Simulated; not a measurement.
# CaGaSnH: stress in a strained cell

Aim: deform CaGaSnH (zz strain of +2 %) and compute stress, forces and field gradients with LAPW, PAW and all-electron datasets made for the crystal.

Program: an electronic-structure code. Level of theory: DFT LDA, scalar-relativistic. These are calculated values, not measurements.

## Step 1: Starting point

It takes space group P3m1 (No. 156, trigonal). The conventional cell has a = 4.385 Å, b = 4.385 Å, c = 4.968 Å, α = 90.00°, β = 90.00°, γ = 120.00°. Ca (site symmetry 3m) is surrounded by 3 H at 2.54 Å. Ga (site symmetry 3m) has 1 H at 1.73 Å in its first shell of neighbours. Sn (site symmetry 3m) has 3 Ga at 2.67 Å in its first shell of neighbours. H (site symmetry 3m) is surrounded by 1 Ga at 1.73 Å and 3 Ca at 2.54 Å.

As a file:

```
Ca Ga Sn H
1.0
     4.38520    0.00000    0.00000
    -2.19260    3.79769    0.00000
     0.00000    0.00000    4.96790
Ca Ga Sn H
1 1 1 1
Direct
  0.33333 0.66667 0.00000
  0.00000 0.00000 0.61640
  0.66667 0.33333 0.44650
  0.00000 0.00000 0.96400
```

Atoms are numbered in the order of the input: Ca1, Ga2, Sn3, H4.

## Step 2: After the deformation

Space group P3m1 before, P3m1 after.

## Step 3: All-electron LAPW

The input, input.yaml:

```yaml
crystal:
  lattice:
    - [4.3851980078, 0.0, 0.0]
    - [-2.1925990039, 3.7976928754, 0.0]
    - [0.0, 0.0, 5.067258]
  atoms:
    - { symbol: Ca, position: [0.3333333333, 0.6666666667, 0.0] }
    - { symbol: Ga, position: [0.0, 0.0, 0.6164] }
    - { symbol: Sn, position: [0.6666666667, 0.3333333333, 0.4465] }
    - { symbol: H, position: [0.0, 0.0, 0.964] }
kpoints:
  mp_grid: { grid: [8, 8, 6] }
  band_path:
    path:
      - [0.0, 0.0, 0.0]
      - [0.5, 0.0, 0.0]
      - [0.3333333333, 0.3333333333, 0.0]
      - [0.0, 0.0, 0.0]
      - [0.0, 0.0, 0.5]
      - [0.5, 0.0, 0.5]
      - [0.3333333333, 0.3333333333, 0.5]
      - [0.0, 0.0, 0.5]
      - [0.5, 0.0, 0.5]
    npoints: 5
scf:
  occupations: { method: fermi_dirac, width: 0.02 }
hamiltonian:
  xc: lda
  pseudopotentials: { kind: all_electron, lapw: { basis_error: 0.0005 } }
output:
  forces: true
  stress: true
  eigenvalues: true
```

Command:

```console
$ dft run input.yaml --threads 1 --pin off --max-ram 4096MiB --backend cpu --events-out ev --progress --plain --runs-dir out
```

What it wrote, cut to the lines that bear on the results:

```text
[...]
Pseudopotentials: kind: all_electron
Pseudopotential: Ca, LAPW, valence charge 18, Koelling and Harmon's equation, gaussian nucleus
Pseudopotential: Ga, LAPW, valence charge 21, Koelling and Harmon's equation, gaussian nucleus
Pseudopotential: Sn, LAPW, valence charge 32, Koelling and Harmon's equation, gaussian nucleus
Pseudopotential: H, LAPW, valence charge 1, Koelling and Harmon's equation, gaussian nucleus
Functional definition: SPW92
[...]
Crystal: 4 atoms, lattice volume = 84.388 Å³
Basis set: ecut = 385.6725014393686 eV, 1439 PW (Γ), exchange–correlation at level 2
Bands: 44, of which v1, the nominal top of the filled ones, is band 36 counted from 1 (35 counted from 0)
Symmetry: 6 space group operations
Space group: P3m1 (ITA 156), of the structure as read, at distance tolerance 4.4e-5 Å
k-points: 50 of 384 (time reversal used)
[...]
SCF iter   1: F=—  HF=-239256.826861 eV  |F-HF|=—  |Δ(HF+E_count)|=         —  Δρ=2.94e-2  dr2=8.68e-1  ethr=1.20e-3  ⟨swp⟩=2.0  Hψ=13107  notcnv=0
[...]
the basis was enlarged: its passes take 176.1 KiB over the memory plan, 1 of 1 planned eigensolver slots
[...]
SCF iter   9: F=-239256.464913 eV  HF=-239256.464913 eV  |F-HF|=7.33e-9  |Δ(HF+E_count)|=   1.05e-7  Δρ=3.58e-6  dr2=1.58e-8  ethr=3.02e-10  ⟨swp⟩=3.0  Hψ=6386  notcnv=0
[...]
NSCF: frozen V_eff on 41 k-points
SCF converged after 9 iterations
Free energy (F): -239256.464913 eV
[...]
E sigma→0 (E₀):  -239256.464862 eV
Entropy (-TS):   -0.000101 eV (-0.025 meV/atom)
Fermi energy:    9.794820 eV
[...]
--- Forces (eV/Å), atoms counted from 1 ---
  atom   1  Ca     0.00000000     0.00000000    -0.07692984
  atom   2  Ga     0.00000000    -0.00000000     0.08556518
  atom   3  Sn    -0.00000000     0.00000000     0.19098489
  atom   4  H      0.00000000    -0.00000000    -0.19963157
[...]
--- Stress (GPa, compression-positive) ---
       -4.596348       0.000000      -0.000000
        0.000000      -4.596348      -0.000000
       -0.000000      -0.000000      -5.044186
  P = ⅓ Tr σ = -4.7456 GPa (-47.456 kbar)
--- Band table (eV; the first three rows and the last of 50) ---
[...]
```

Wall time 1.9 min (1 thread of Intel Xeon Platinum 8124M at 3.00GHz (Skylake/Cascade Lake), shared host); peak memory 0.72 GiB.

Read from it: pressure -4.75 GPa; gap 0.03 eV, indirect from A to K; largest force 0.200 eV/Å.

## Step 4: PAW on the default files

The input, input.yaml:

```yaml
crystal:
  lattice:
    - [4.3851980078, 0.0, 0.0]
    - [-2.1925990039, 3.7976928754, 0.0]
    - [0.0, 0.0, 5.067258]
  atoms:
    - { symbol: Ca, position: [0.3333333333, 0.6666666667, 0.0] }
    - { symbol: Ga, position: [0.0, 0.0, 0.6164] }
    - { symbol: Sn, position: [0.6666666667, 0.3333333333, 0.4465] }
    - { symbol: H, position: [0.0, 0.0, 0.964] }
kpoints:
  mp_grid: { grid: [8, 8, 6] }
scf:
  occupations: { method: fermi_dirac, width: 0.02 }
hamiltonian:
  xc: lda
  pseudopotentials: { kind: paw }
output:
  forces: true
  stress: true
  eigenvalues: true
  efg: { contact_densities: true }
  write_density: true
  write_potential: true
  elf: true
  volumetric_format: npy
```

Command:

```console
$ dft run input.yaml --threads 1 --pin off --max-ram 4096MiB --backend cpu --events-out ev --progress --plain --runs-dir out
```

What it wrote:

```text
Sn: output.efg is read without spin–orbit coupling, which moves field gradients at and beside such atoms by some per cent and up to a factor of two; PAW files take it under magnetization.noncollinear and magnetization.spin_orbit
Engine: dft
Pseudopotentials: kind: paw
Pseudopotential: Ca, paw, valence charge 10, recommended cutoff 420 eV (normal)
Pseudopotential: Ga, paw, valence charge 13, recommended cutoff 420 eV (normal)
Pseudopotential: Sn, paw, valence charge 14, recommended cutoff 420 eV (normal)
Pseudopotential: H, paw, valence charge 1, recommended cutoff 420 eV (normal)
Functional definition: SPW92
  exchange = slater_x
  correlation = pw_c
Crystal: 4 atoms, lattice volume = 84.388 Å³
Basis set: ecut = 420 eV, 1667 PW (Γ)
Bands: 23, of which v1, the nominal top of the filled ones, is band 19 counted from 1 (18 counted from 0)
Symmetry: 6 space group operations
Space group: P3m1 (ITA 156), of the structure as read, at distance tolerance 4.4e-5 Å
k-points: 50 of 384 (time reversal used)
Non-local potential: Ca, projectors of the file, l = 0: 3, l = 1: 2, l = 2: 2
Non-local potential: Ga, projectors of the file, l = 0: 2, l = 1: 2, l = 2: 3, l = 3: 1
Non-local potential: Sn, projectors of the file, l = 0: 2, l = 1: 2, l = 2: 2, l = 3: 2
Non-local potential: H, projectors of the file, l = 0: 2, l = 1: 1
PAW form: soft (Blöchl's): semilocal exchange-correlation on the pseudo side does not see the compensation charge
PAW frozen core: Ca, regenerated for the run's functional, and the local potential with it (the file was generated under x = pbe(κ = 0.804, μ = 0.2195149727645171), c = pbe(β = 0.06672455060314922))
PAW frozen core: Ga, regenerated for the run's functional, and the local potential with it (the file was generated under x = pbe(κ = 0.804, μ = 0.2195149727645171), c = pbe(β = 0.06672455060314922))
PAW frozen core: Sn, regenerated for the run's functional, and the local potential with it (the file was generated under x = pbe(κ = 0.804, μ = 0.2195149727645171), c = pbe(β = 0.06672455060314922))
PAW one-centre angular grid: Ca, 110 points (default); XC on 64 Gauss nodes
PAW one-centre angular grid: Ga, 590 points (default); XC on 64 Gauss nodes
PAW one-centre angular grid: Sn, 590 points (default); XC on 64 Gauss nodes
PAW one-centre angular grid: H, 110 points (default); XC on 64 Gauss nodes
Initial density: superposition of atomic densities (neutral atoms: chi_scale 0, normalization atom), corrected by the library's trained network
Initial wavefunctions: pseudopotential atomic-orbital guess
Functional: x = slater, c = lda
SCF iter   1: F=—  HF=-11376.441588 eV  |F-HF|=—  |Δ(HF+E_count)|=         —  Δρ=7.91e-3  dr2=4.29e-2  ethr=1.77e-3  ⟨swp⟩=8.5  Hψ=6441  notcnv=0
preconditioner: auto → Resta (q_TF=auto, 2.389 Å⁻¹)  ε∞=3.0  [insulator: Δε(μ)=0.182 eV  Ē_g=17.082 eV  σ=0.020 eV  W_gap=0.97  n_scr=20 (ndim 8)  ℏωp=24.3 eV  f_vac=0.000  D(μ)=0.02/eV (n_scr^D=0)  ε∞_Penn≈3.0]
SCF iter   2: F=—  HF=-11376.430007 eV  |F-HF|=—  |Δ(HF+E_count)|=   1.16e-2  Δρ=3.32e-3  dr2=7.23e-3  ethr=1.13e-4  ⟨swp⟩=2.8  Hψ=2223  notcnv=0
SCF iter   3: F=—  HF=-11376.428134 eV  |F-HF|=—  |Δ(HF+E_count)|=   1.87e-3  Δρ=7.20e-4  dr2=3.21e-4  ethr=1.90e-5  ⟨swp⟩=2.0  Hψ=1574  notcnv=0
SCF iter   4: F=—  HF=-11376.428121 eV  |F-HF|=—  |Δ(HF+E_count)|=   1.25e-5  Δρ=2.57e-4  dr2=5.01e-5  ethr=8.44e-7  ⟨swp⟩=2.0  Hψ=1638  notcnv=0
SCF iter   5: F=—  HF=-11376.428094 eV  |F-HF|=—  |Δ(HF+E_count)|=   2.70e-5  Δρ=7.64e-5  dr2=5.72e-6  ethr=1.32e-7  ⟨swp⟩=2.0  Hψ=1650  notcnv=0
SCF iter   6: F=—  HF=-11376.428093 eV  |F-HF|=—  |Δ(HF+E_count)|=   8.43e-7  Δρ=2.14e-5  dr2=3.54e-7  ethr=1.50e-8  ⟨swp⟩=2.0  Hψ=1649  notcnv=0
SCF iter   7: F=-11376.428093 eV  HF=-11376.428093 eV  |F-HF|=7.74e-9  |Δ(HF+E_count)|=   7.18e-8  Δρ=4.76e-6  dr2=2.16e-8  ethr=2.63e-10  ⟨swp⟩=8.5  Hψ=7531  notcnv=0
SCF 1 converged in 7 iterations: F = -11376.428093 eV  dr2 = 2.16e-8
SCF converged after 7 iterations
Free energy (F): -11376.428093 eV
Harris-Foulkes:  -11376.428093 eV  (|F-HF|=7.74e-9)
Internal energy: -11376.427994 eV  (E = F + TS)
E sigma→0 (E₀):  -11376.428043 eV
Entropy (-TS):   -0.000100 eV (-0.025 meV/atom)
Fermi energy:    8.237986 eV
--- Per-component energies (eV) ---
  E_band       = -320.523052
  E_kinetic    = 594.051168
  E_local      = -3935.691913  (includes V_loc(G=0)·N_el)
  E_nonlocal   = 465.196056
  E_hartree    = 1864.689625
  E_xc         = -591.531082
  E_vxc        = -338.374533  (∫ρ·V_xc dr)
  E_paw        = -6723.992121  (= ΣΔE_a)
  E_vpaw       = -835.085411  (= ΣTr[D̂ρ^β])
  E_aug_tail   = -0.001234  (compensation charges beyond the density's cutoff)
  E_ewald      = -3051.585035
  E_core_change = 2.436544  (= ΣΔE_core)
  E_smearing   = -0.000100  (= −TS)
  E_closure    = 0.000000  (closes the sum)
  Σ components = -11376.428093   (vs F -11376.428093, Δ=0.00e0)
--- Forces (eV/Å), atoms counted from 1 ---
  atom   1  Ca     0.00000000     0.00000000    -0.07631660
  atom   2  Ga     0.00000000     0.00000000     0.08596690
  atom   3  Sn     0.00000000    -0.00000000     0.19171737
  atom   4  H      0.00000000    -0.00000000    -0.20137756
  max |Σ_I F_I| component: 9.89e-6 eV/Å
--- Stress (GPa, compression-positive) ---
       -4.601551       0.000000       0.000000
        0.000000      -4.601551       0.000000
       -0.000000       0.000000      -5.049626
  P = ⅓ Tr σ = -4.7509 GPa (-47.509 kbar)
--- PAW observables at the nuclei: V_zz in 10²¹ V/m², potentials from the cell's mean, atoms counted from 1 ---
  atom   1  Ca V_zz =    +0.893964   η = 0.0000   by run symmetry: allowed
            electrostatic potential = -2213.957621 V   contact ρ = 40967.425258 e/Å³
  atom   2  Ga V_zz =    +4.011132   η = 0.0000   by run symmetry: allowed
            electrostatic potential = -4130.899846 V   contact ρ = 186475.346178 e/Å³
  atom   3  Sn V_zz =    -6.622556   η = 0.0000   by run symmetry: allowed
            electrostatic potential = -8170.677505 V   contact ρ = 1231443.790107 e/Å³
  atom   4  H  V_zz =    +0.331715   η = 0.0000   by run symmetry: allowed
            electrostatic potential = -42.248584 V   contact ρ = 2.513013 e/Å³
--- Band table (eV; the first three rows and the last of 50) ---
  k-point 0: bands = ["-33.5045", "-14.7843", "-14.7157", "-14.7157", "-13.0781", "-13.0781", "-13.0115", "-13.0115", "-13.0032", "-7.1752", "-7.1208", "-7.1208", "-7.0846", "-7.0846", "-2.0856", "3.0993", "5.5947", "7.4722", "7.4722", "8.9672", "10.6471", "10.6471", "10.7119"]
  k-point 1: bands = ["-33.5045", "-14.7860", "-14.7157", "-14.7157", "-13.0782", "-13.0782", "-13.0114", "-13.0114", "-13.0028", "-7.1740", "-7.1209", "-7.1209", "-7.0847", "-7.0847", "-1.9812", "2.5300", "6.1755", "7.5934", "7.5934", "9.0981", "10.0989", "10.0989", "10.8053"]
  k-point 2: bands = ["-33.5044", "-14.7896", "-14.7156", "-14.7156", "-13.0785", "-13.0785", "-13.0111", "-13.0111", "-13.0019", "-7.1715", "-7.1213", "-7.1213", "-7.0848", "-7.0848", "-1.7328", "1.6715", "7.1187", "7.9163", "7.9163", "9.1003", "9.5076", "9.5076", "10.3315"]
  k-point 49: bands = ["-33.5020", "-14.7849", "-14.7509", "-14.7369", "-13.0765", "-13.0711", "-13.0132", "-13.0097", "-12.9933", "-7.1525", "-7.1375", "-7.1171", "-7.0887", "-7.0777", "0.4907", "1.1178", "3.4860", "4.9491", "5.9716", "8.9743", "10.6523", "10.9518", "11.0259"]
```

Wall time 13 s (1 thread of Intel Xeon Platinum 8124M at 3.00GHz (Skylake/Cascade Lake), shared host); peak memory 0.5 GiB.

Read from it: pressure -4.75 GPa; gap on the k mesh 0.16 eV; largest force 0.201 eV/Å; Vzz Ca1 0.89 (η = 0.00), Ga2 4.01 (η = 0.00), Sn3 -6.62 (η = 0.00), H4 0.33 (η = 0.00) (10²¹ V/m²).

Density in a lattice plane of the grid's cell (edges 4.39 and 5.07 Å, at 0.000 of the third edge), which holds Ga and H.

Values in e/Å³, 12 rows by 10 columns:
```
 1.17  0.51  0.16  0.07  0.06  0.07  0.06  0.07  0.16  0.51
 0.54  0.37  0.17  0.09  0.06  0.06  0.06  0.09  0.17  0.37
 1.56  0.74  0.26  0.12  0.08  0.07  0.08  0.12  0.26  0.74
26.84  4.71  0.48  0.19  0.13  0.11  0.13  0.19  0.48  4.71
36.47  6.06  0.53  0.23  0.17  0.17  0.17  0.23  0.53  6.06
 2.18  0.93  0.34  0.21  0.20  0.21  0.20  0.21  0.34  0.93
 0.32  0.24  0.18  0.16  0.19  0.21  0.19  0.16  0.18  0.24
 0.10  0.09  0.09  0.11  0.15  0.17  0.15  0.11  0.09  0.09
 0.05  0.05  0.06  0.08  0.11  0.12  0.11  0.08  0.06  0.05
 0.08  0.07  0.05  0.06  0.08  0.09  0.08  0.06  0.05  0.07
 0.26  0.17  0.08  0.06  0.07  0.09  0.07  0.06  0.08  0.17
 1.18  0.45  0.14  0.07  0.07  0.09  0.07  0.07  0.14  0.45
```
Columns run along the first of these edges and rows up along the second, over one cell in 10 and 12 even steps from the bottom left corner. Atoms in the plane (fractional): Ga at (0.00, 0.62), H at (0.00, 0.96).

ELF in the same plane.

Ten even steps from '0' (0.03) to '9' (1.00):
```
99996200000000026999
99985200000000025899
77654210000000124567
33333221100011223333
11222333222223332221
00122344433344432210
00012345443445432100
30012355443445532100
00123455433345543210
11223454333334543221
22233444333334443322
22233444433344443322
22222334444444332222
00111234455544321110
00001123444443211000
00000112222222110000
43210000000000000123
88742000000000002478
99974100000000014799
99996200000000026999
```
Columns run along the first of these edges and rows up along the second, over one cell in 20 and 20 even steps from the bottom left corner. Atoms in the plane (fractional): Ga at (0.00, 0.62), H at (0.00, 0.96).

Both are smooth fields of the valence electrons: close to the nuclei they are not physical.

Maxima of ELF outside the ion cores: 1.00 at H; 0.73 beside Sn, off the lines to its neighbours, 1.5 Å from Sn; 0.61 on the Ga–Sn line, 1.4 Å from Ga.

## Step 5: All-electron PAW on datasets made for the crystal

Edit input.yaml of step 4 so:

```diff
@@ -16,3 +16,3 @@
   xc: lda
-  pseudopotentials: { kind: paw }
+  pseudopotentials: { kind: all_electron, datasets: crystal }
 output:
@@ -22,5 +22 @@
   efg: { contact_densities: true }
-  write_density: true
-  write_potential: true
-  elf: true
-  volumetric_format: npy
```

Command:

```console
$ dft run input.yaml --threads 1 --pin off --max-ram 4096MiB --backend cpu --events-out ev --progress --plain --runs-dir out
```

What it wrote, cut to the lines that bear on the results:

```text
[...]
Sn: output.efg is read without spin–orbit coupling, which moves field gradients at and beside such atoms by some per cent and up to a factor of two; PAW files take it under magnetization.noncollinear and magnetization.spin_orbit
[...]
Pseudopotentials: kind: all_electron
Pseudopotential: Ca, paw, valence charge 10, recommended cutoff 340 eV (normal), Koelling and Harmon's equation, gaussian nucleus
Pseudopotential: Ga, paw, valence charge 13, recommended cutoff 340 eV (normal), Koelling and Harmon's equation, gaussian nucleus
Pseudopotential: Sn, paw, valence charge 14, recommended cutoff 340 eV (normal), Koelling and Harmon's equation, gaussian nucleus
Pseudopotential: H, paw, valence charge 1, recommended cutoff 340 eV (normal), Koelling and Harmon's equation, gaussian nucleus
Functional definition: SPW92
[...]
Crystal: 4 atoms, lattice volume = 84.388 Å³
[...]
--- Stress (GPa, compression-positive) ---
       -4.596194      -0.000000       0.000000
       -0.000000      -4.596194       0.000000
        0.000000       0.000000      -5.043946
  P = ⅓ Tr σ = -4.7454 GPa (-47.454 kbar)
--- PAW observables at the nuclei: V_zz in 10²¹ V/m², potentials from the cell's mean, atoms counted from 1 ---
  atom   1  Ca V_zz =    +0.908790   η = 0.0000   by run symmetry: allowed
            electrostatic potential = -2210.929261 V   contact ρ = 41011.039136 e/Å³
  atom   2  Ga V_zz =    +4.028706   η = 0.0000   by run symmetry: allowed
            electrostatic potential = -4127.485283 V   contact ρ = 186541.926283 e/Å³
  atom   3  Sn V_zz =    -6.573719   η = 0.0000   by run symmetry: allowed
            electrostatic potential = -8166.678060 V   contact ρ = 1231326.350840 e/Å³
  atom   4  H  V_zz =    +0.325705   η = 0.0000   by run symmetry: allowed
            electrostatic potential = -42.261788 V   contact ρ = 2.517773 e/Å³
--- Band table (eV; the first three rows and the last of 50) ---
[... band rows left out ...]
[...]
```

Wall time 33 s (1 thread of Intel Xeon Platinum 8124M at 3.00GHz (Skylake/Cascade Lake), shared host); peak memory 0.91 GiB.

In short: pressure -4.75 GPa; gap on the k mesh 0.15 eV; largest force 0.199 eV/Å; Vzz Ca1 0.91 (η = 0.00), Ga2 4.03 (η = 0.00), Sn3 -6.57 (η = 0.00), H4 0.33 (η = 0.00) (10²¹ V/m²).

## Step 6: Stress and forces compared

Stress (GPa, compression positive):

```tsv
method	xx	yy	zz	yz	xz	xy
LAPW	-4.60	-4.60	-5.04	0.00	0.00	0.00
PAW	-4.60	-4.60	-5.05	0.00	0.00	0.00
crystal datasets	-4.60	-4.60	-5.04	0.00	0.00	0.00
```

Forces (eV/Å):

```tsv
atom	LAPW x	LAPW y	LAPW z	PAW x	PAW y	PAW z	crystal datasets x	crystal datasets y	crystal datasets z
Ca1	0.000	0.000	-0.077	0.000	0.000	-0.076	0.000	0.000	-0.077
Ga2	0.000	0.000	0.086	0.000	0.000	0.086	0.000	0.000	0.085
Sn3	0.000	0.000	0.191	0.000	0.000	0.192	0.000	0.000	0.191
H4	0.000	0.000	-0.200	0.000	0.000	-0.201	0.000	0.000	-0.199
```

```
          method  pressure (GPa)  gap on the k mesh (eV)  largest force (eV/Å)  Vzz Ca1 (10²¹ V/m²)  Vzz Ga2 (10²¹ V/m²)  Vzz Sn3 (10²¹ V/m²)  SCF cycles, by the record's count
            LAPW           -4.75                    0.15                 0.200                    –                    –                    –                                  9
             PAW           -4.75                    0.16                 0.201                 0.89                 4.01                -6.62                                  7
crystal datasets           -4.75                    0.15                 0.199                 0.91                 4.03                -6.57                                  9
```

## Step 7: What came out

| quantity | value |
| --- | --- |
| pressure | LAPW -4.75, PAW -4.75, crystal datasets -4.75 GPa |
| largest shear or deviatoric stress (LAPW) | 0.30 GPa |

In words: The largest part of the stress beyond the pressure is 0.30 GPa in size, in the zz component; the atoms are carried along and not relaxed. No run of the undeformed cell stands beside it, so pressure and stress hold what the given cell had before the change, as far as its symmetry allows. PAW: stress within 0.01 GPa of LAPW, forces within 2 meV/Å. Crystal datasets: stress within 0.01 GPa of LAPW, forces within 1 meV/Å.
